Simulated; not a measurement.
# CH₈AlBSi: reading failed and doubtful runs

Aim: try 3 inputs for CH₈AlBSi as typed, read how each ends, and find what has to change.

Method: the settings change from run to run; program: unnamed code, Gaussian basis.

1 further run of the same task is left out (it didn't finish).

## (1) The geometry

The geometry comes from an earlier relaxation with PBE0-D4 in a triple-zeta def2 set; it is a stationary point, not always the lowest conformer.

SMILES `[AlH2][CH2]B[SiH3]`, 12 atoms, charge 0, spin multiplicity 1.

Atoms are counted from 1 here; the program's logs count them from 0.

Bond lengths: Al1–C2 1.996 Å, Al1–H5 1.582 Å, Al1–H6 1.582 Å, C2–B3 1.503 Å, C2–H7 1.099 Å, C2–H8 1.092 Å, B3–Si4 2.018 Å, B3–H9 1.203 Å, Si4–H10 1.494 Å, Si4–H11 1.492 Å, Si4–H12 1.492 Å. Angles: C2–Al1–H5 119.1°, C2–Al1–H6 118.5°, H5–Al1–H6 122.1°, Al1–C2–B3 99.5°, Al1–C2–H7 97.0°, Al1–C2–H8 105.0°, B3–C2–H7 117.4°, B3–C2–H8 119.8°, H7–C2–H8 113.0°, C2–B3–Si4 123.2°, C2–B3–H9 119.0°, Si4–B3–H9 117.4°, B3–Si4–H10 110.6°, B3–Si4–H11 110.4°, B3–Si4–H12 113.6°, H10–Si4–H11 106.8°, H10–Si4–H12 107.4°, H11–Si4–H12 107.9°.

Geometry (Å):

```xyz
12

Al   -1.4726    1.0624    0.7646
C    -1.1835   -0.6858   -0.1548
B     0.2388   -0.9505    0.2546
Si    1.8274   -0.0907   -0.6452
H    -0.7255    2.3486    0.2263
H    -2.5362    1.1344    1.9340
H    -1.3562   -0.3281   -1.1795
H    -1.9828   -1.3330    0.2116
H     0.4496   -1.6170    1.2338
H     2.5184    0.8451    0.2924
H     2.8276   -1.1266   -1.0357
H     1.4721    0.6862   -1.8682
```

## (2) Attempt 1

in.yaml

```yaml
crystal:
  periodic: [false, false, false]
  atoms:
    - {symbol: Al, position_ang: [-1.472634, 1.062446, 0.764564]}
    - {symbol: C, position_ang: [-1.183456, -0.685828, -0.154756]}
    - {symbol: B, position_ang: [0.238774, -0.950487, 0.254599]}
    - {symbol: Si, position_ang: [1.827426, -0.090748, -0.645211]}
    - {symbol: H, position_ang: [-0.725535, 2.348585, 0.226275]}
    - {symbol: H, position_ang: [-2.536243, 1.134385, 1.933970]}
    - {symbol: H, position_ang: [-1.356192, -0.328096, -1.179519]}
    - {symbol: H, position_ang: [-1.982812, -1.333032, 0.211647]}
    - {symbol: H, position_ang: [0.449621, -1.616991, 1.233803]}
    - {symbol: H, position_ang: [2.518437, 0.845137, 0.292360]}
    - {symbol: H, position_ang: [2.827614, -1.126632, -1.035734]}
    - {symbol: H, position_ang: [1.472099, 0.686162, -1.868197]}
basis:
  gaussian: {orbitals: def2-TZVP}
hamiltonian: {xc: {name: B2PLYP}, dispersion: rvv10}
```

Command:

```
$ dft run in.yaml --threads 2 --pin off --events-out ev --progress --plain --max-ram 4352MiB
```

Output:

```text
Error: invalid value for `hamiltonian.dispersion`: this functional's text states its nonlocal part
```

It took 0.05 s on 2 threads of Arm Neoverse V2, shared host.

Diagnosis: The program refused the input. The dispersion term doesn't go with the functional. Fix: leave the dispersion key out, or pick one that has parameters for this functional.

## (3) Attempt 2

in.yaml

```yaml
crystal:
  periodic: [false, false, false]
  atoms:
    - {symbol: Al, position_ang: [-1.472634, 1.062446, 0.764564]}
    - {symbol: C, position_ang: [-1.183456, -0.685828, -0.154756]}
    - {symbol: B, position_ang: [0.238774, -0.950487, 0.254599]}
    - {symbol: Si, position_ang: [1.827426, -0.090748, -0.645211]}
    - {symbol: H, position_ang: [-0.725535, 2.348585, 0.226275]}
    - {symbol: H, position_ang: [-2.536243, 1.134385, 1.933970]}
    - {symbol: H, position_ang: [-1.356192, -0.328096, -1.179519]}
    - {symbol: H, position_ang: [-1.982812, -1.333032, 0.211647]}
    - {symbol: H, position_ang: [0.449621, -1.616991, 1.233803]}
    - {symbol: H, position_ang: [2.518437, 0.845137, 0.292360]}
    - {symbol: H, position_ang: [2.827614, -1.126632, -1.035734]}
    - {symbol: H, position_ang: [1.472099, 0.686162, -1.868197]}
basis:
  gaussian: {orbitals: def2-SVPD, fitting: {mean_field: def2-universal-jkfit}}
hamiltonian: {xc: {name: HF}}
correlation: {method: mp2, frozen_orbitals: {Al: 0}}
output: {forces: true}
```

Launched as before.

Output:

```text
Functional definition: HF
  name "HF"
  cite "Fock, Z. Phys. 61, 126 (1930) doi:10.1007/BF01340294"
  parent pbe
  exchange = exact_x
  correlation = 0
Error: "frozen_orbitals" has no count for C
```

It took 0.05 s on 2 threads of Arm Neoverse V2, shared host.

What is wrong: The program refused the input. Frozen orbitals are typed for one element alone, and the program wants a count for each. To mend it, leave frozen_orbitals out, or give every element a count that its core really has.

## (4) Attempt 3

in.yaml

```yaml
crystal:
  periodic: [true, true, true]
  atoms:
    - {symbol: Al, position_ang: [-1.472634, 1.062446, 0.764564]}
    - {symbol: C, position_ang: [-1.183456, -0.685828, -0.154756]}
    - {symbol: B, position_ang: [0.238774, -0.950487, 0.254599]}
    - {symbol: Si, position_ang: [1.827426, -0.090748, -0.645211]}
    - {symbol: H, position_ang: [-0.725535, 2.348585, 0.226275]}
    - {symbol: H, position_ang: [-2.536243, 1.134385, 1.933970]}
    - {symbol: H, position_ang: [-1.356192, -0.328096, -1.179519]}
    - {symbol: H, position_ang: [-1.982812, -1.333032, 0.211647]}
    - {symbol: H, position_ang: [0.449621, -1.616991, 1.233803]}
    - {symbol: H, position_ang: [2.518437, 0.845137, 0.292360]}
    - {symbol: H, position_ang: [2.827614, -1.126632, -1.035734]}
    - {symbol: H, position_ang: [1.472099, 0.686162, -1.868197]}
basis:
  gaussian: {orbitals: pcseg-2}
hamiltonian: {xc: {name: r2SCAN0}, dispersion: d3bj}
accuracy: high
```

Same command.

Output:

```text
Error: YAML parse error: error: line 2 column 3: crystal: missing field `lattice` (a structure is typed as `lattice` and `atoms`, a molecule's as `atoms` in Å alone, or read from a run's directory, `checkpoint`)
 --> <input>:2:3
  |
1 | crystal:
2 |   periodic: [true, true, true]
  |   ^ crystal: missing field `lattice` (a structure is typed as `lattice` and `atoms`, a molecule's as `atoms` in Å alone, or read from a run's directory, `checkpoint`)
3 |   atoms:
4 |     - {symbol: Al, position_ang: [-1.472634, 1.062446, 0.764564]}
  |
```

Run time: 0.05 s. Hardware: 2 threads of Arm Neoverse V2, shared host.

What is wrong: The program refused the input. The molecule is marked periodic without a cell. To mend it, set periodic to false, or give a lattice.

## (5) Summary

```csv
attempt,level,ended,cause,time
1,B2PLYP/def2-TZVP,refused,the dispersion term doesn't go with the functional,0.05 s
2,MP2/def2-SVPD,refused,"frozen orbitals are typed for one element alone, and the program wants a count for each",0.05 s
3,r2SCAN0/pcseg-2,refused,the molecule is marked periodic without a cell,0.05 s
```

In words: 3 refused. A refusal costs next to no computing time.
